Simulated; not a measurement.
**BrH₃OSi₂: a spread of methods and bases**

How do the results and run time of BrH₃OSi₂ respond when the settings are drawn wide?

Method: the settings change from run to run; program: unnamed code, Gaussian basis.

## 1. The relaxed structure

The geometry comes from an earlier relaxation with PBE0-D4 in a triple-zeta def2 set; it is a stationary point, not always the lowest conformer.

7 atoms, charge 0, spin multiplicity 1.

Atoms are counted from 1 here; the program's logs count them from 0.

Bond lengths: Si1–O2 1.663 Å, Si1–H5 1.482 Å, Si1–H6 1.482 Å, Si1–H7 1.481 Å, O2–Si3 1.626 Å, Si3–Br4 2.293 Å. Angles: O2–Si1–H5 109.6°, O2–Si1–H6 109.5°, O2–Si1–H7 106.8°, H5–Si1–H6 110.5°, H5–Si1–H7 110.2°, H6–Si1–H7 110.2°, Si1–O2–Si3 144.1°, O2–Si3–Br4 101.7°.

## 2. PBE/6-31G

in.yaml

```yaml
crystal:
  periodic: [false, false, false]
  atoms:
    - {symbol: Si, position_ang: [0.237194, 0.902074, 0.028087]}
    - {symbol: O, position_ang: [0.769268, -0.619832, 0.436886]}
    - {symbol: Si, position_ang: [0.398635, -2.202734, 0.389650]}
    - {symbol: Br, position_ang: [-1.642262, -2.173228, -0.654499]}
    - {symbol: H, position_ang: [0.043543, 0.982905, -1.438567]}
    - {symbol: H, position_ang: [-1.032855, 1.188790, 0.735212]}
    - {symbol: H, position_ang: [1.287776, 1.853925, 0.457632]}
basis:
  gaussian: {orbitals: 6-31G}
hamiltonian: {xc: {name: PBE}}
output: {forces: true}
```

On the command line:

```
$ dft run in.yaml --threads 2 --pin off --events-out ev --progress --plain --max-ram 32768MiB --backend cpu
```

Standard output:

```text
Functional definition: PBE
  name "PBE"
  cite "Perdew, Burke & Ernzerhof, Phys. Rev. Lett. 77, 3865 (1996) doi:10.1103/PhysRevLett.77.3865"
  parent pbe
  parameter kappa = 0.804
  parameter beta = 0.06672455060314922
  exchange = pbe_x(kappa = kappa, mu = beta*pi^2/3)
  correlation = pbe_c(beta = beta)
928 factors; their error is unknown
mean field evaluation 1: about -87858.6881 eV, gradient 5.8e1 eV
mean field evaluation 2: about -87774.4993 eV, gradient 1.8e2 eV
mean field evaluation 4: about -87864.0589 eV, gradient 1.8e1 eV
mean field evaluation 8: about -87865.0842 eV, gradient 2.2e-1 eV
mean field evaluation 16: about -87865.0099 eV, gradient 5.5e-5 eV
mean field -87865.00991480 eV, -3228.9795573261 hartree, gradient 5.5e-5 eV, S^2 0.000000; 0 other end points of the search recorded, 0 dependent functions left out
the calculation of the forces begins
reference -87865.00995151 eV, -3228.9795586753 hartree; 37, 37 occupied and 33, 33 virtual orbitals, 928 factors
Total energy: -87865.00995151 eV, -3228.9795586753 hartree
Atom 0 at     0.237194     0.902074     0.028087 Å, force    -0.352321     2.266777    -0.385506 eV/Å
Atom 1 at     0.769268    -0.619832     0.436886 Å, force     1.075588     0.246479     0.527461 eV/Å
Atom 2 at     0.398635    -2.202734     0.389650 Å, force     1.135274    -3.010614     0.849339 eV/Å
Atom 3 at    -1.642262    -2.173228    -0.654499 Å, force    -1.603799    -0.032602    -0.814663 eV/Å
Atom 4 at     0.043543     0.982905    -1.438567 Å, force    -0.098652     0.047222    -0.527790 eV/Å
Atom 5 at    -1.032855     1.188790     0.735212 Å, force    -0.472568     0.119022     0.227805 eV/Å
Atom 6 at     1.287776     1.853925     0.457632 Å, force     0.316478     0.363715     0.123355 eV/Å
Dipole moment:     0.215427     0.339181     0.079291 e Å
```

Run time: 2.1 s. Hardware: 2 threads, shared host.

Largest force 3.328 eV/Å, dipole 1.97 D.

## 3. r2SCAN/6-31G

Set apart from the defaults: density fitting with cc-pVTZ-jkfit.

in.yaml, as its differences from that of step 2:

```diff
@@ -11,4 +11,4 @@
 basis:
-  gaussian: {orbitals: 6-31G}
-hamiltonian: {xc: {name: PBE}}
+  gaussian: {orbitals: 6-31G, fitting: {mean_field: cc-pVTZ-jkfit}}
+hamiltonian: {xc: {name: r2SCAN}}
 output: {forces: true}
```

Same command.

Standard output:

```text
Functional definition: r2SCAN
  name "r2SCAN"
  cite "Furness, Kaplan, Ning, Perdew & Sun, J. Phys. Chem. Lett. 11, 8208 (2020) doi:10.1021/acs.jpclett.0c02405"
  cite "Furness, Kaplan, Ning, Perdew & Sun, J. Phys. Chem. Lett. 11, 9248 (2020) doi:10.1021/acs.jpclett.0c03077"
  parent r2scan
  parameter k0 = 0.174
  parameter k1 = 0.065
  parameter a1 = 4.9479
  exchange = r2scan_x(k0 = k0, k1 = k1, a1 = a1)
  correlation = r2scan_c
618 factors; integrals over basis functions are off by at most 2.9e-2 eV
mean field evaluation 1: about -87877.3178 eV, gradient 5.4e1 eV
mean field evaluation 2: about -87821.7008 eV, gradient 1.6e2 eV
mean field evaluation 4: about -87882.1616 eV, gradient 1.3e1 eV
mean field evaluation 8: about -87882.6782 eV, gradient 9.8e-2 eV
mean field -87882.67818330 eV, -3229.6288542174 hartree, gradient 9.6e-6 eV, S^2 0.000000; 0 other end points of the search recorded, 0 dependent functions left out
the calculation of the forces begins
reference -87882.67819338 eV, -3229.6288545881 hartree; 37, 37 occupied and 33, 33 virtual orbitals, 618 factors
Total energy: -87882.67819338 eV, -3229.6288545881 hartree
Atom 0 at     0.237194     0.902074     0.028087 Å, force    -0.247116     2.113587    -0.318314 eV/Å
Atom 1 at     0.769268    -0.619832     0.436886 Å, force     0.712350     0.139047     0.351337 eV/Å
Atom 2 at     0.398635    -2.202734     0.389650 Å, force     1.200752    -2.588028     0.844856 eV/Å
Atom 3 at    -1.642262    -2.173228    -0.654499 Å, force    -1.462297     0.033590    -0.748177 eV/Å
Atom 4 at     0.043543     0.982905    -1.438567 Å, force    -0.072410     0.013137    -0.335039 eV/Å
Atom 5 at    -1.032855     1.188790     0.735212 Å, force    -0.307243     0.058364     0.138788 eV/Å
Atom 6 at     1.287776     1.853925     0.457632 Å, force     0.175965     0.230303     0.066549 eV/Å
Dipole moment:     0.235360     0.343469     0.089071 e Å
```

Run time: 2.3 s. Hardware: 2 threads, shared host.

Largest force 2.975 eV/Å, dipole 2.05 D.

## 4. B2PLYP/def2-mTZVP

in.yaml, as its differences from that of step 3:

```diff
@@ -11,4 +11,3 @@
 basis:
-  gaussian: {orbitals: 6-31G, fitting: {mean_field: cc-pVTZ-jkfit}}
-hamiltonian: {xc: {name: r2SCAN}}
-output: {forces: true}
+  gaussian: {orbitals: def2-mTZVP}
+hamiltonian: {xc: {name: B2PLYP}}
```

Same command.

Standard output:

```text
Functional definition: B2PLYP
  name "B2PLYP"
  cite "Grimme, J. Chem. Phys. 124, 034108 (2006) doi:10.1063/1.2148954"
  cite "Becke, Phys. Rev. A 38, 3098 (1988) doi:10.1103/PhysRevA.38.3098"
  cite "Lee, Yang & Parr, Phys. Rev. B 37, 785 (1988) doi:10.1103/PhysRevB.37.785"
  parameter a = 0.53
  parameter c = 0.27
  exchange = (1 - a)*b88_x + a*exact_x
  correlation = (1 - c)*lyp_c + c*(mp2_os + mp2_ss)
1002 factors; integrals over basis functions are off by at most 8.5e-4 eV
mean field evaluation 1: about -87872.2938 eV, gradient 4.8e1 eV
mean field evaluation 2: about -87872.3139 eV, gradient 4.8e1 eV
mean field evaluation 4: about -87876.1311 eV, gradient 4.4e0 eV
mean field evaluation 8: about -87876.1822 eV, gradient 3.0e-1 eV
mean field evaluation 16: about -87876.1825 eV, gradient 5.9e-5 eV
mean field -87876.18248254 eV, -3229.3901416174 hartree, gradient 2.0e-6 eV, S^2 0.000000; 0 other end points of the search recorded, 0 dependent functions left out
20 core orbitals not correlated: weight in the atoms' cores, before any rotation towards them, 1.000 or more for the frozen orbitals, at most 0.000 for the correlated occupied ones
reference -87876.18264681 eV, -3229.3901476544 hartree; 17, 17 occupied and 76, 76 virtual orbitals, 1002 factors
second order -19.36628252 eV of doubles, -0.00000000 eV of singles
Total energy: -87881.41154309 eV, -3229.5823060484 hartree
```

Run time: 4.5 s. Hardware: 2 threads, shared host.

## 5. LC-wPBE/def2-mTZVPP

Set apart from the defaults: charge +1, multiplicity 2, atoms shaken by 0.08 Å, high accuracy, the search for lower states set to light.

in.yaml

```yaml
crystal:
  periodic: [false, false, false]
  atoms:
    - {symbol: Si, position_ang: [0.249052, 0.883365, 0.030508]}
    - {symbol: O, position_ang: [0.640117, -0.662570, 0.414986]}
    - {symbol: Si, position_ang: [0.368285, -2.143842, 0.361027]}
    - {symbol: Br, position_ang: [-1.674599, -2.296292, -0.712019]}
    - {symbol: H, position_ang: [0.059772, 0.981330, -1.464877]}
    - {symbol: H, position_ang: [-1.044746, 1.229087, 0.771887]}
    - {symbol: H, position_ang: [1.289205, 1.916551, 0.337942]}
basis:
  gaussian: {orbitals: def2-mTZVPP}
total_charge: 1
magnetization: {spin_polarized: true, initial_magnetization: 1}
hamiltonian: {xc: {name: LC-wPBE}}
accuracy: high
scf: {lower_state_search: light}
```

The command is unchanged.

Standard output:

```text
Functional definition: LC-wPBE
  name "LC-wPBE"
  cite "Vydrov & Scuseria, J. Chem. Phys. 125, 234109 (2006) doi:10.1063/1.2409292"
  cite "Heyd & Scuseria, J. Chem. Phys. 120, 7274 (2004) doi:10.1063/1.1668634"
  cite "Ernzerhof & Perdew, J. Chem. Phys. 109, 3313 (1998) doi:10.1063/1.476928"
  cite "Perdew, Burke & Ernzerhof, Phys. Rev. Lett. 77, 3865 (1996) doi:10.1103/PhysRevLett.77.3865"
  parent pbe
  parameter omega = 0.4/bohr
  exchange = pbe_x_sr(omega) + exact_x_lr(omega)
  correlation = pbe_c
2392 factors; integrals over basis functions are off by at most 1.7e-8 eV
649 factors; integrals over basis functions are off by at most 2.4e-9 eV
mean field evaluation 1: about -87865.3502 eV, gradient 5.5e1 eV
mean field evaluation 2: about -87853.9216 eV, gradient 7.8e1 eV
mean field evaluation 4: about -87875.1248 eV, gradient 2.4e0 eV
mean field evaluation 8: about -87875.1758 eV, gradient 1.2e-1 eV
mean field evaluation 16: about -87875.1768 eV, gradient 2.2e-3 eV
mean field evaluation 32: about -87875.1768 eV, gradient 2.0e-7 eV
mean field -87875.17683961 eV, -3229.3531849216 hartree, gradient 5.9e-8 eV, S^2 0.767657; 0 other end points of the search recorded, 0 dependent functions left out
reference -87875.17683961 eV, -3229.3531849216 hartree; 37, 36 occupied and 92, 93 virtual orbitals, 2392 factors
Total energy: -87875.17683961 eV, -3229.3531849216 hartree
```

Run time: 16 s. Hardware: 2 threads, shared host; peak memory 0.66 GiB.

⟨S²⟩ 0.768.

## 6. r2SCAN0/def2-TZVPP

This run has a point charge of 1.00 e beside it, D3(BJ) dispersion.

in.yaml

```yaml
crystal:
  periodic: [false, false, false]
  atoms:
    - {symbol: Si, position_ang: [0.237194, 0.902074, 0.028087]}
    - {symbol: O, position_ang: [0.769268, -0.619832, 0.436886]}
    - {symbol: Si, position_ang: [0.398635, -2.202734, 0.389650]}
    - {symbol: Br, position_ang: [-1.642262, -2.173228, -0.654499]}
    - {symbol: H, position_ang: [0.043543, 0.982905, -1.438567]}
    - {symbol: H, position_ang: [-1.032855, 1.188790, 0.735212]}
    - {symbol: H, position_ang: [1.287776, 1.853925, 0.457632]}
basis:
  gaussian: {orbitals: def2-TZVPP, point_charges: [{charge: 1.00, position_ang: [5.835, 0.995, 0.021]}]}
hamiltonian: {xc: {name: r2SCAN0}, dispersion: d3bj}
```

Launched as before.

Standard output:

```text
Warning: the engine holds no damping parameters fitted to this dispersion correction and functional, so the run takes those fitted to r2scan0 beside the three-body term, which d3bj leaves out (hamiltonian.dispersion, under Limitations)
Functional definition: r2SCAN0
  name "r2SCAN0"
  cite "Bursch, Neugebauer, Ehlert & Grimme, J. Chem. Phys. 156, 134105 (2022) doi:10.1063/5.0086040"
  cite "Furness, Kaplan, Ning, Perdew & Sun, J. Phys. Chem. Lett. 11, 8208 (2020) doi:10.1021/acs.jpclett.0c02405"
  cite "Furness, Kaplan, Ning, Perdew & Sun, J. Phys. Chem. Lett. 11, 9248 (2020) doi:10.1021/acs.jpclett.0c03077"
  parent r2scan
  parameter a = 0.25
  parameter k0 = 0.174
  parameter k1 = 0.065
  parameter a1 = 4.9479
  exchange = (1 - a)*r2scan_x(k0 = k0, k1 = k1, a1 = a1) + a*exact_x
  correlation = r2scan_c
1323 factors; their error is unknown
mean field evaluation 1: about -87893.0928 eV, gradient 5.3e1 eV
mean field evaluation 2: about -87878.2145 eV, gradient 1.0e2 eV
mean field evaluation 4: about -87897.6349 eV, gradient 3.8e0 eV
mean field evaluation 8: about -87897.6577 eV, gradient 5.9e-2 eV
mean field evaluation 16: about -87898.1279 eV, gradient 4.8e-5 eV
mean field -87898.12787734 eV, -3230.1966200012 hartree, gradient 4.8e-5 eV, S^2 0.000000; 0 other end points of the search recorded, 0 dependent functions left out
reference -87898.12788697 eV, -3230.1966203551 hartree; 37, 37 occupied and 168, 168 virtual orbitals, 1323 factors
Total energy: -87898.19593305 eV, -3230.1991210024 hartree
```

Wall time 9.6 s (2 threads, shared host); peak memory 0.53 GiB.

(Part 1 of 2 ends here.)
